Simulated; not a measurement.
**Cd3Te2Se: properties of a relaxed candidate**

The task, for Cd3Te2Se: compute bands, density of states and charges, tighten the relaxation, compute its phonons and get the carriers' masses.

Method: DFT PBE, scalar-relativistic, plane waves, PAW.

## 1. The structure to begin with

Symmetry: P3m1, No. 156, trigonal system. Conventional cell: a = 4.583 Å, b = 4.583 Å, c = 11.219 Å, α = 90.00°, β = 90.00°, γ = 120.00°. Cd (site symmetry 3m) has 4 Te at 2.84 to 2.85 Å as nearest neighbours. Cd (site symmetry 3m) has 1 Se at 2.68 Å and 3 Te at 2.84 Å as nearest neighbours. Cd (site symmetry 3m) has 3 Se at 2.76 Å and 1 Te at 2.87 Å as nearest neighbours. Around Te (site symmetry 3m) lie 4 Cd at 2.84 to 2.85 Å. Around Te (site symmetry 3m) lie 4 Cd at 2.84 to 2.87 Å. Se (site symmetry 3m) is surrounded by 4 Cd at 2.68 to 2.76 Å.

Coordinates:

```
CELL_PARAMETERS angstrom
4.58280 0.00000 0.00000
-2.29140 3.96882 0.00000
0.00000 0.00000 11.21911
ATOMIC_POSITIONS crystal
Cd 0.00000 0.00000 0.99946
Cd 0.33333 0.66667 0.65386
Cd 0.66667 0.33333 0.34615
Te 0.00000 0.00000 0.74511
Te 0.66667 0.33333 0.09070
Se 0.33333 0.66667 0.41473
```

It is the end of an earlier relaxation with the same method, from a generated guess; it is a trial structure. At a tolerance of 0.02 Å it has space group P3m1 (No. 156); it has 34.01 Å³/atom, an uncorrected energy of -0.51 eV/atom over the elements.

## 2. Static run: bands, density of states and charges

File input.yaml:

```yaml
crystal:
  lattice:
    - [4.5827997755, 0.0, 0.0]
    - [-2.2913998877, 3.968821026, 0.0]
    - [0.0, 0.0, 11.2191143708]
  atoms:
    - { symbol: Cd, position: [0.0, 0.0, 0.9994554584] }
    - { symbol: Cd, position: [0.3333333333, 0.6666666667, 0.6538565515] }
    - { symbol: Cd, position: [0.6666666667, 0.3333333333, 0.3461470965] }
    - { symbol: Te, position: [0.0, 0.0, 0.7451124881] }
    - { symbol: Te, position: [0.6666666667, 0.3333333333, 0.0907010639] }
    - { symbol: Se, position: [0.3333333333, 0.6666666667, 0.4147273416] }
basis:
  ecutwfc: 420
kpoints:
  mp_grid: { grid: [12, 12, 4] }
  band_path:
    path:
      - [[0.0, 0.0, 0.0], [0.5, 0.0, 0.0], [0.33333333, 0.33333333, 0.0], [0.0, 0.0, 0.0], [0.0, 0.0, 0.5], [0.5, 0.0, 0.5], [0.33333333, 0.33333333, 0.5], [0.0, 0.0, 0.5]]
      - [[0.5, 0.0, 0.5], [0.5, 0.0, 0.0]]
      - [[0.33333333, 0.33333333, 0.5], [0.33333333, 0.33333333, 0.0]]
    npoints: 14
hamiltonian:
  xc: pbe
scf:
  occupations: { method: gaussian, width: 0.01 }
  n_extra_bands: 15
output:
  forces: true
  stress: true
  eigenvalues: true
  populations: true
  dos: { projected: true, de: 0.02, nscf_kmesh: { grid: [15, 15, 5] } }
  bader: true
  write_density: true
  write_potential: true
  elf: true
  volumetric_format: npy
```

The run is started by

```
$ dft run input.yaml --threads 1 --pin off --max-ram 2560MiB --backend cpu --events-out ev --progress --plain --runs-dir out
```

What it wrote:

```text
Warning: RAYON_NUM_THREADS=1 ignored (pool sized by the plan → 1); use --threads N
scf.n_extra_bands = 15 over 54 filled bands (N_el = 108.0): the run solves 69 bands
Engine: dft, x86_64-unknown-linux-gnu
Pseudopotentials: kind: paw
Pseudopotential: Cd, paw, valence charge 20, recommended cutoff 420 eV (normal), Cd.paw
Pseudopotential: Te, paw, valence charge 16, recommended cutoff 420 eV (normal), Te.paw
Pseudopotential: Se, paw, valence charge 16, recommended cutoff 420 eV (normal), Se.paw
Functional definition: PBE
  parameter kappa = 0.804
  parameter beta = 0.06672455060314922
  exchange = pbe_x(kappa = kappa, mu = beta*pi^2/3)
  correlation = pbe_c(beta = beta)
Crystal: 6 atoms, lattice volume = 204.057 Å³
Basis set: ecut = 420 eV, 4015 PW (Γ), exchange–correlation on 64×64×150 points (8 copies of the dense FFT grid, shifted against one another)
Bands: 69, of which v1, the nominal top of the filled ones, is band 54 counted from 1 (53 counted from 0)
Symmetry: 6 space group operations
Space group: P3m1 (ITA 156), of the structure as read, at distance tolerance 5.9e-5 Å
k-points: 69 of 576 (time reversal used)
Non-local potential: Cd, projectors of the file, l = 0: 3, l = 1: 2, l = 2: 2, l = 3: 1
Non-local potential: Te, projectors of the file, l = 0: 2, l = 1: 2, l = 2: 2, l = 3: 2
Non-local potential: Se, projectors of the file, l = 0: 2, l = 1: 2, l = 2: 3, l = 3: 1
PAW form: soft (Blöchl's): semilocal exchange-correlation on the pseudo side does not see the compensation charge
PAW one-centre angular grid: Cd, 590 points (default); XC on 64 Gauss nodes
PAW one-centre angular grid: Te, 590 points (default); XC on 64 Gauss nodes
PAW one-centre angular grid: Se, 590 points (default); XC on 64 Gauss nodes
Initial density: superposition of atomic densities (neutral atoms: chi_scale 0, normalization atom), corrected by the library's trained network
Initial wavefunctions: pseudopotential atomic-orbital guess
Functional: x = pbe(κ = 0.804, μ = 0.2195149727645171), c = pbe(β = 0.06672455060314922)
SCF iter   1: F=—  HF=-44195.387395 eV  |F-HF|=—  |Δ(HF+E_count)|=         —  Δρ=1.35e-3  dr2=1.05e-2  ethr=1.77e-3  ⟨swp⟩=6.9  Hψ=18872  notcnv=0  defer=196
preconditioner: auto → Resta (q_TF=auto, 2.454 Å⁻¹)  ε∞=3.5  [insulator: Δε(μ)=0.235 eV  Ē_g=12.071 eV  σ=0.010 eV  W_gap=1.00  n_scr=50 (ndim 8)  ℏωp=19.1 eV  f_vac=0.211  D(μ)=0.00/eV (n_scr^D=0)  ε∞_Penn≈3.5]
SCF iter   2: F=—  HF=-44195.386195 eV  |F-HF|=—  |Δ(HF+E_count)|=   1.20e-3  Δρ=7.35e-4  dr2=2.59e-3  ethr=9.74e-6  ⟨swp⟩=2.9  Hψ=8046  notcnv=0  defer=685
SCF iter   3: F=—  HF=-44195.386028 eV  |F-HF|=—  |Δ(HF+E_count)|=   1.67e-4  Δρ=2.60e-4  dr2=1.58e-4  ethr=2.39e-6  ⟨swp⟩=2.0  Hψ=6223  notcnv=0  defer=685
SCF iter   4: F=—  HF=-44195.386092 eV  |F-HF|=—  |Δ(HF+E_count)|=   6.38e-5  Δρ=1.03e-4  dr2=3.88e-5  ethr=1.47e-7  ⟨swp⟩=2.0  Hψ=6144  notcnv=0  defer=685
SCF iter   5: F=—  HF=-44195.386191 eV  |F-HF|=—  |Δ(HF+E_count)|=   9.96e-5  Δρ=3.85e-5  dr2=5.92e-6  ethr=3.59e-8  ⟨swp⟩=2.0  Hψ=6063  notcnv=0  defer=685
SCF iter   6: F=—  HF=-44195.386198 eV  |F-HF|=—  |Δ(HF+E_count)|=   6.46e-6  Δρ=1.27e-5  dr2=4.56e-7  ethr=5.48e-9  ⟨swp⟩=2.0  Hψ=5941  notcnv=0  defer=685
SCF iter   7: F=-44195.386199 eV  HF=-44195.386199 eV  |F-HF|=8.01e-8  |Δ(HF+E_count)|=   8.17e-7  Δρ=4.64e-6  dr2=6.43e-8  ethr=9.26e-11  ⟨swp⟩=16.1  Hψ=37598  notcnv=0
SCF 1 converged in 7 iterations: F = -44195.386199 eV  dr2 = 6.43e-8
NSCF: frozen V_eff on 129 k-points
NSCF: frozen V_eff on 119 k-points
SCF converged after 7 iterations
Free energy (F): -44195.386199 eV
Harris-Foulkes:  -44195.386199 eV  (|F-HF|=8.01e-8)
Internal energy: -44195.386199 eV  (E = F + TS)
E sigma→0 (E₀):  -44195.386199 eV
Fermi energy:    6.912593 eV
--- Per-component energies (eV) ---
  E_band       = -2543.969278
  E_kinetic    = 1991.685581
  E_local      = -17707.917156  (includes V_loc(G=0)·N_el)
  E_nonlocal   = -1115.451088
  E_hartree    = 8710.259987
  E_xc         = -881.342894
  E_vxc        = -969.055047  (∫ρ·V_xc dr)
  E_paw        = -23487.131940  (= ΣΔE_a)
  E_vpaw       = -2163.758450  (= ΣTr[D̂ρ^β])
  E_aug_tail   = -0.000895  (compensation charges beyond the density's cutoff)
  E_ewald      = -11705.487794
  E_smearing   = -0.000000  (= −TS)
  E_closure    = 0.000000  (closes the sum)
  Σ components = -44195.386199   (vs F -44195.386199, Δ=0.00e0)
--- Forces (eV/Å), atoms counted from 1 ---
  atom   1  Cd    -0.00000000    -0.00000000     0.00020157
  atom   2  Cd    -0.00000000     0.00000000     0.00094528
  atom   3  Cd    -0.00000000    -0.00000000     0.00047786
  atom   4  Te     0.00000000     0.00000000    -0.00044788
  atom   5  Te     0.00000000     0.00000000    -0.00061175
  atom   6  Se     0.00000000     0.00000000    -0.00047762
  max |Σ_I F_I| component: 8.75e-5 eV/Å
--- Stress (GPa, compression-positive) ---
       -0.002487      -0.000000       0.000000
       -0.000000      -0.002487      -0.000000
        0.000000      -0.000000       0.004004
  P = ⅓ Tr σ = -0.0003 GPa (-0.003 kbar)
--- Band table (eV; the first three rows and the last of 69) ---
  k-point 0: bands = ["-95.2612", "-95.2070", "-95.1483", "-56.3389", "-56.3215", "-56.3215", "-56.2694", "-56.2691", "-56.2691", "-56.2177", "-56.2177", "-56.2011", "-40.2101", "-40.2101", "-40.1954", "-40.1954", "-40.1931", "-29.1176", "-29.1121", "-29.1121", "-29.1088", "-29.1025", "-29.1025", "-29.1020", "-29.1020", "-29.0915", "-29.0915", "-5.6191", "-4.0423", "-3.8745", "-1.3656", "-1.3656", "-1.3476", "-1.3017", "-1.3017", "-1.2524", "-1.2524", "-1.1455", "-1.1455", "-1.0971", "-1.0971", "-1.0497", "-1.0445", "-1.0445", "-0.9952", "3.2745", "3.3387", "5.7355", "5.7355", "6.3676", "6.3676", "6.5811", "6.7877", "6.7877", "7.0372", "8.5990", "8.9439", "11.6654", "11.6767", "11.6767", "12.2160", "12.2160", "12.3359", "12.3359", "12.5814", "13.1355", "14.5548", "15.0118", "15.3751"]
  k-point 1: bands = ["-95.2612", "-95.2070", "-95.1483", "-56.3389", "-56.3215", "-56.3215", "-56.2694", "-56.2691", "-56.2691", "-56.2177", "-56.2177", "-56.2011", "-40.2101", "-40.2101", "-40.1954", "-40.1954", "-40.1931", "-29.1176", "-29.1121", "-29.1121", "-29.1088", "-29.1025", "-29.1025", "-29.1020", "-29.1020", "-29.0915", "-29.0915", "-5.6187", "-4.0461", "-3.8717", "-1.3641", "-1.3641", "-1.3310", "-1.3033", "-1.3033", "-1.2531", "-1.2531", "-1.1632", "-1.1452", "-1.1452", "-1.0968", "-1.0968", "-1.0443", "-1.0443", "-0.8806", "2.7672", "4.0683", "5.7262", "5.7262", "5.8750", "6.4091", "6.4091", "6.7515", "6.7515", "7.6001", "8.6103", "8.9155", "11.4643", "11.7624", "11.7624", "12.1699", "12.1699", "12.2155", "12.3020", "12.3020", "13.5407", "14.9186", "15.1207", "15.5407"]
  k-point 2: bands = ["-95.2612", "-95.2070", "-95.1483", "-56.3389", "-56.3215", "-56.3215", "-56.2694", "-56.2691", "-56.2691", "-56.2177", "-56.2177", "-56.2011", "-40.2101", "-40.2101", "-40.1954", "-40.1954", "-40.1931", "-29.1176", "-29.1121", "-29.1121", "-29.1088", "-29.1025", "-29.1025", "-29.1020", "-29.1020", "-29.0915", "-29.0915", "-5.6184", "-4.0497", "-3.8690", "-1.3624", "-1.3624", "-1.3051", "-1.3051", "-1.2962", "-1.2537", "-1.2537", "-1.2415", "-1.1449", "-1.1449", "-1.0965", "-1.0965", "-1.0440", "-1.0440", "-0.8189", "2.5674", "4.9002", "5.0067", "5.7175", "5.7175", "6.4607", "6.4607", "6.7047", "6.7047", "7.9303", "8.6612", "8.8368", "11.2794", "11.9079", "11.9079", "12.0045", "12.0608", "12.0608", "12.2695", "12.2695", "13.7560", "15.2901", "15.3726", "15.5336"]
  k-point 68: bands = ["-95.2612", "-95.2070", "-95.1483", "-56.3389", "-56.3216", "-56.3216", "-56.2694", "-56.2692", "-56.2692", "-56.2177", "-56.2177", "-56.2011", "-40.2101", "-40.2101", "-40.1954", "-40.1954", "-40.1931", "-29.1173", "-29.1123", "-29.1121", "-29.1085", "-29.1027", "-29.1026", "-29.1017", "-29.1017", "-29.0912", "-29.0912", "-5.4292", "-3.6878", "-3.6794", "-1.2847", "-1.2767", "-1.2496", "-1.2153", "-1.2149", "-1.2004", "-1.1549", "-1.1397", "-1.1090", "-1.1056", "-1.0614", "-1.0539", "-0.8185", "-0.6408", "-0.5908", "2.7546", "2.8350", "2.8510", "4.3154", "4.6034", "4.6413", "5.0768", "5.2960", "5.3175", "10.2852", "10.3453", "10.4029", "11.3223", "11.3614", "11.8778", "12.2962", "12.6888", "12.7203", "14.2183", "14.2818", "14.3161", "14.6622", "14.7303", "14.9179"]
--- Löwdin populations: 6 sites ---
  site symbol       q [e]
     0     Cd     18.8685
     1     Cd     18.8522
     2     Cd     18.8302
     3     Te     16.9210
     4     Te     16.9134
     5     Se     17.0075
  spilling = 0.005622 (of n_electrons = 108.000000)
--- Bader charges: 6 sites ---
  site symbol  charge [e]  shift [e]
     0     Cd      0.5192     0.0007
     1     Cd      0.5593     0.0011
     2     Cd      0.6885     0.0009
     3     Te     -0.5231     0.0007
     4     Te     -0.5169     0.0007
     5     Se     -0.7270     0.0013
  estimated error of the sums over rays = 3.7e-4 e
```

Run time: 4.5 min. Hardware: 1 thread of Intel Xeon Platinum 8488C (Sapphire Rapids), shared host; peak memory 1.4 GiB.

Per atom:

```
atom  Löwdin electrons  Bader charge (e)  Bader volume (Å³)
 Cd1             18.87             +0.52               26.0
 Cd2             18.85             +0.56               25.3
 Cd3             18.83             +0.69               25.9
 Te4             16.92             -0.52               44.5
 Te5             16.91             -0.52               44.5
 Se6             17.01             -0.73               37.7
```

The Löwdin counts miss 0.61 of the 108 electrons, which the atomic orbitals do not span, so they are no charges.

From bands.tsv, the levels nearest the gap at the path's corners, in eV from the valence-band top:

```tsv
point	band 51	band 52	band 53	band 54	band 55	band 56	band 57	band 58
Γ	-0.42	-0.21	0.00	0.00	0.25	1.81	2.16	4.88
M	-1.62	-1.55	-1.17	-0.91	2.48	2.74	2.83	2.88
K	-2.38	-1.44	-1.29	-1.19	3.04	3.11	3.17	4.40
Γ	-0.42	-0.21	0.00	0.00	0.25	1.81	2.16	4.88
A	-0.33	-0.33	-0.08	-0.08	1.14	1.87	2.05	4.49
L	-1.86	-1.38	-0.83	-0.74	1.75	2.85	3.05	3.56
H	-2.15	-1.71	-1.49	-1.47	3.50	3.56	3.62	4.54
A	-0.33	-0.33	-0.08	-0.08	1.14	1.87	2.05	4.49
L	-1.86	-1.38	-0.83	-0.74	1.75	2.85	3.05	3.56
M	-1.62	-1.55	-1.17	-0.91	2.48	2.74	2.83	2.88
H	-2.15	-1.71	-1.49	-1.47	3.50	3.56	3.62	4.54
K	-2.38	-1.44	-1.29	-1.19	3.04	3.11	3.17	4.40
```

Highest filled and lowest empty level along the path:

```
distance (1/Å)  highest filled (eV)  lowest empty (eV)
          0.00                 0.00               0.25
          0.23                -0.20               1.25
          0.45                -0.60               2.08
          0.68                -0.87               2.44
          0.86                -0.93               2.54
          0.99                -1.06               2.79
          1.12                -1.13               2.96
          1.25                -1.19               3.04
          1.51                -0.78               2.91
          1.77                -0.35               2.02
          2.03                -0.07               0.79
          2.20                 0.00               0.35
          2.28                -0.03               0.72
          2.36                -0.06               1.03
          2.44                -0.08               1.14
          2.67                -0.19               1.71
          2.90                -0.48               2.02
          3.12                -0.71               1.80
          3.30                -0.82               1.84
          3.43                -0.97               2.37
          3.56                -1.20               3.01
          3.69                -1.47               3.50
          3.95                -1.12               2.93
          4.21                -0.71               2.32
          4.47                -0.14               1.38
          4.63                -0.74               1.76
          4.71                -0.78               1.93
          4.79                -0.84               2.23
          4.87                -0.90               2.47
          4.93                -1.45               3.47
          5.01                -1.35               3.33
          5.09                -1.24               3.12
          5.17                -1.19               3.04
```

Counts of states by energy window (eV from the valence-band top), total and by projection:

```
from  to  total  Cd 5s  Cd 4d  Te 5p  Se 4p
  -8  -7  19.36   0.09  18.62   0.14   0.05
  -7  -6   0.00   0.00   0.00   0.00   0.00
  -6  -5   0.00   0.00   0.00   0.00   0.00
  -5  -4   1.21   0.43   0.01   0.39   0.35
  -4  -3   3.87   1.30   0.08   1.53   0.76
  -3  -2   3.04   0.21   0.08   1.38   1.18
  -2  -1   6.67   0.12   0.18   3.91   2.14
  -1   0   3.20   0.02   0.11   2.48   0.46
   0   1   0.03   0.02   0.00   0.01   0.00
   1   2   0.52   0.27   0.00   0.08   0.07
   2   3   2.82   1.25   0.01   0.53   0.30
   3   4   3.83   1.18   0.01   0.69   0.24
   4   5   3.67   0.24   0.00   0.19   0.08
   5   6   5.79   0.10   0.00   0.15   0.06
```

Below -8 eV lie 71 or so more states.

Density in a lattice plane of the grid's cell (edges 4.58 and 11.22 Å, at 0.000 of the third edge), which holds Cd and Te.

Values in e/Å³, 12 rows by 6 columns:
```
 1.02  0.26  0.04  0.02  0.04  0.26
 0.69  0.32  0.06  0.02  0.06  0.32
16.91  1.61  0.17  0.06  0.17  1.61
 0.80  0.40  0.15  0.14  0.15  0.40
 0.05  0.04  0.05  0.07  0.05  0.04
 0.01  0.01  0.05  0.09  0.05  0.01
 0.01  0.03  0.13  0.29  0.14  0.03
 0.01  0.02  0.11  0.22  0.11  0.02
 0.01  0.01  0.04  0.06  0.04  0.01
 0.03  0.03  0.07  0.11  0.07  0.03
 0.93  0.25  0.17  0.23  0.17  0.25
26.56  2.55  0.13  0.10  0.13  2.55
```
Columns run along the first of these edges and rows up along the second, over one cell in 6 and 12 even steps from the bottom left corner. Atoms in the plane (fractional): Cd at (0.00, 1.00), Te at (0.00, 0.75).

ELF in the same plane.

Values, 12 rows by 6 columns:
```
0.25 0.17 0.10 0.04 0.10 0.17
0.57 0.65 0.33 0.03 0.33 0.65
0.24 0.41 0.56 0.12 0.56 0.41
0.50 0.62 0.31 0.17 0.31 0.62
0.30 0.18 0.10 0.14 0.10 0.18
0.01 0.02 0.21 0.39 0.21 0.02
0.01 0.08 0.42 0.56 0.42 0.08
0.00 0.06 0.19 0.20 0.19 0.06
0.01 0.02 0.08 0.11 0.08 0.02
0.07 0.10 0.40 0.54 0.40 0.10
0.30 0.17 0.56 0.65 0.56 0.17
0.93 0.40 0.26 0.49 0.26 0.40
```
Columns run along the first of these edges and rows up along the second, over one cell in 6 and 12 even steps from the bottom left corner. Atoms in the plane (fractional): Cd at (0.00, 1.00), Te at (0.00, 0.75).

Both are smooth fields of the valence electrons: close to the nuclei they are not physical.

The highest ELF values outside the cores: 0.82 in the shell around Se, 0.9 Å from Se; 0.69 beside Te, off the lines to its neighbours, 1.3 Å from Te; 0.68 on the Te–Cd line, 1.3 Å from Te.

## 3. Relaxing to 0.001 eV/Å, on the response runs' mesh and smearing

File input.yaml:

```yaml
crystal:
  lattice:
    - [4.5827997755, 0.0, 0.0]
    - [-2.2913998877, 3.968821026, 0.0]
    - [0.0, 0.0, 11.2191143708]
  atoms:
    - { symbol: Cd, position: [0.0, 0.0, 0.9994554584] }
    - { symbol: Cd, position: [0.3333333333, 0.6666666667, 0.6538565515] }
    - { symbol: Cd, position: [0.6666666667, 0.3333333333, 0.3461470965] }
    - { symbol: Te, position: [0.0, 0.0, 0.7451124881] }
    - { symbol: Te, position: [0.6666666667, 0.3333333333, 0.0907010639] }
    - { symbol: Se, position: [0.3333333333, 0.6666666667, 0.4147273416] }
basis:
  ecutwfc: 420
kpoints:
  mp_grid: { grid: [12, 12, 4] }
hamiltonian:
  xc: pbe
scf:
  occupations: { method: gaussian, width: 0.01 }
output:
  forces: true
  stress: true
  eigenvalues: true
relax:
  adjacent_minimum: "off"
  f_tol: 0.001
  max_steps: 60
  cell: { stress_tol: 0.01 }
```

The run is started by

```
$ dft run input.yaml --threads 1 --pin off --max-ram 2560MiB --backend cpu --events-out ev --progress --plain --runs-dir out
```

What it wrote, shortened:

```text
Warning: RAYON_NUM_THREADS=1 ignored (pool sized by the plan → 1); use --threads N
[...]
[... 5 set-up lines as earlier in the session ...]
[...]
Crystal: 6 atoms, lattice volume = 204.057 Å³
Basis set: ecut = 420 eV, 4015 PW (Γ), exchange–correlation on 64×64×150 points (8 copies of the dense FFT grid, shifted against one another)
Bands: 65, of which v1, the nominal top of the filled ones, is band 54 counted from 1 (53 counted from 0)
[... 2 set-up lines as earlier in the session ...]
k-points: 69 of 576 (time reversal used)
[...]
       -0.000000      -0.002385      -0.000000
        0.000000      -0.000000       0.004122
  P = ⅓ Tr σ = -0.0002 GPa (-0.002 kbar)
--- Band table (eV; the first three rows and the last of 69) ---
[...]
--- Relaxed structure (1 steps of the walk, 1 accepted, 1 SCFs on fresh bases) ---
  F+E_penalty+E_count = -44195.38619879 eV   max|allowed force component| = 8.547e-4 eV/Å   (the final SCF, on the basis selected at the relaxed cell)
  cell:  # Å, volume = 204.0568 Å³
    - [4.582799775476547, -2.886765981572004e-11, 0.0]
    - [-2.2913998877132733, 3.9688210260347447, 0.0]
    - [0.0, 0.0, 11.2191143708]
  atoms:
    - { symbol: Cd, position: [0.0, 0.0, 0.9994554584] }
    - { symbol: Cd, position: [0.3333333333333333, 0.6666666666666667, 0.6538565515] }
    - { symbol: Cd, position: [0.6666666666666667, 0.33333333333333337, 0.3461470965] }
    - { symbol: Te, position: [0.0, 0.0, 0.7451124881000001] }
    - { symbol: Te, position: [0.6666666666666667, 0.33333333333333337, 0.09070106390000002] }
    - { symbol: Se, position: [0.3333333333333333, 0.6666666666666667, 0.4147273416] }
```

Run time: 2.1 min. Hardware: 1 thread of Intel Xeon Platinum 8488C (Sapphire Rapids), shared host; peak memory 0.94 GiB.

Relaxation path:

| step | energy from step 1 (eV/cell) | largest force component (eV/Å) | pressure (GPa) | volume (Å³) |
| --- | --- | --- | --- | --- |
| 1 | 0.0000 | 0.0009 | 0.00 | 204.06 |
| 2 | 0.0000 | 0.0009 | 0.00 | 204.06 |

Step 1 is the start. Step 2 repeats the geometry before it on a plane-wave basis chosen anew for that cell, so its energy need not be comparable with the rows above.

|  | before | after | change |
| --- | --- | --- | --- |
| a (Å) | 4.583 | 4.583 | 0.0 % |
| b (Å) | 4.583 | 4.583 | 0.0 % |
| c (Å) | 11.219 | 11.219 | 0.0 % |
| volume (Å³/atom) | 34.01 | 34.01 | 0.0 % |
| shortest distance (Å) | 2.683 | 2.683 | 0.0 % |
| space group (0.01 Å) | P3m1 | P3m1 | same |

The run keeps the 6 symmetry operations of the start, so it could not have lowered the symmetry.

[end of part 1 of 2]
